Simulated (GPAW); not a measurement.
Ga3Se:

```
CELL_PARAMETERS angstrom
4.43246 0.00000 0.00000
0.00000 4.43246 0.00000
0.00000 0.00000 4.43246
ATOMIC_POSITIONS crystal
Se 0.00000 0.00000 0.00000
Ga 0.50000 0.50000 0.00000
Ga 0.50000 0.00000 0.50000
Ga 0.00000 0.50000 0.50000
```

The cell comes from a database or a generator and needn't be the stable form of this composition.

| Quantity | Value |
| --- | --- |
| Program | GPAW 26.7.0 |
| Task | relaxation of cell and atoms |
| Functional | PBEsol |
| Dispersion | D3(BJ)+ATM |
| Potentials or basis | PAW data sets generated in the run's folder for this functional |
| Cutoff | 600 eV |
| Basis | pw |
| k mesh | 6 × 6 × 6 |
| Occupations | fermi-dirac, width 0.05 eV |
| Spin | no spin polarisation |

At the start: pressure -5.8 GPa; volume 21.77 Å³/atom.

Task: How do energy, volume and symmetry change on relaxing?

Result: Over 5 steps the energy falls by 55.3 meV/atom and the volume is 19.06 Å³/atom (-12.4 %); space group Pm-3m (No. 221, to 0.05 Å).

Step by step:
```
step  energy change (eV)  largest force (eV/Å)  pressure (GPa)  volume (Å³)
   1              0.0000                0.0000           -5.77        87.08
   2             -0.0258                0.0000           -5.52        86.36
   3             -0.2112                0.0000            1.59        74.33
   4             -0.2209                0.0000           -0.26        76.57
   5             -0.2210                0.0000           -0.01        76.25
```

Final structure:
```yaml
crystal:
  lattice:
    - [4.24040, 0.00000, 0.00000]
    - [0.00000, 4.24040, 0.00000]
    - [0.00000, 0.00000, 4.24040]
  atoms:
    - { symbol: Se, position: [0.00000, 0.00000, 0.00000] }
    - { symbol: Ga, position: [0.50000, 0.50000, 0.00000] }
    - { symbol: Ga, position: [0.50000, 0.00000, 0.50000] }
    - { symbol: Ga, position: [0.00000, 0.50000, 0.50000] }
```

Caveat: the real-space grid changes only in steps as the cell moves; pairwise dispersion overbinds metals, which lowers pressure and volume.

Run time: the GPAW run behind this (4 atoms in its input) needed 89 s of wall time on one thread of Arm Neoverse V1. The host was shared with other jobs, which can slow a run.
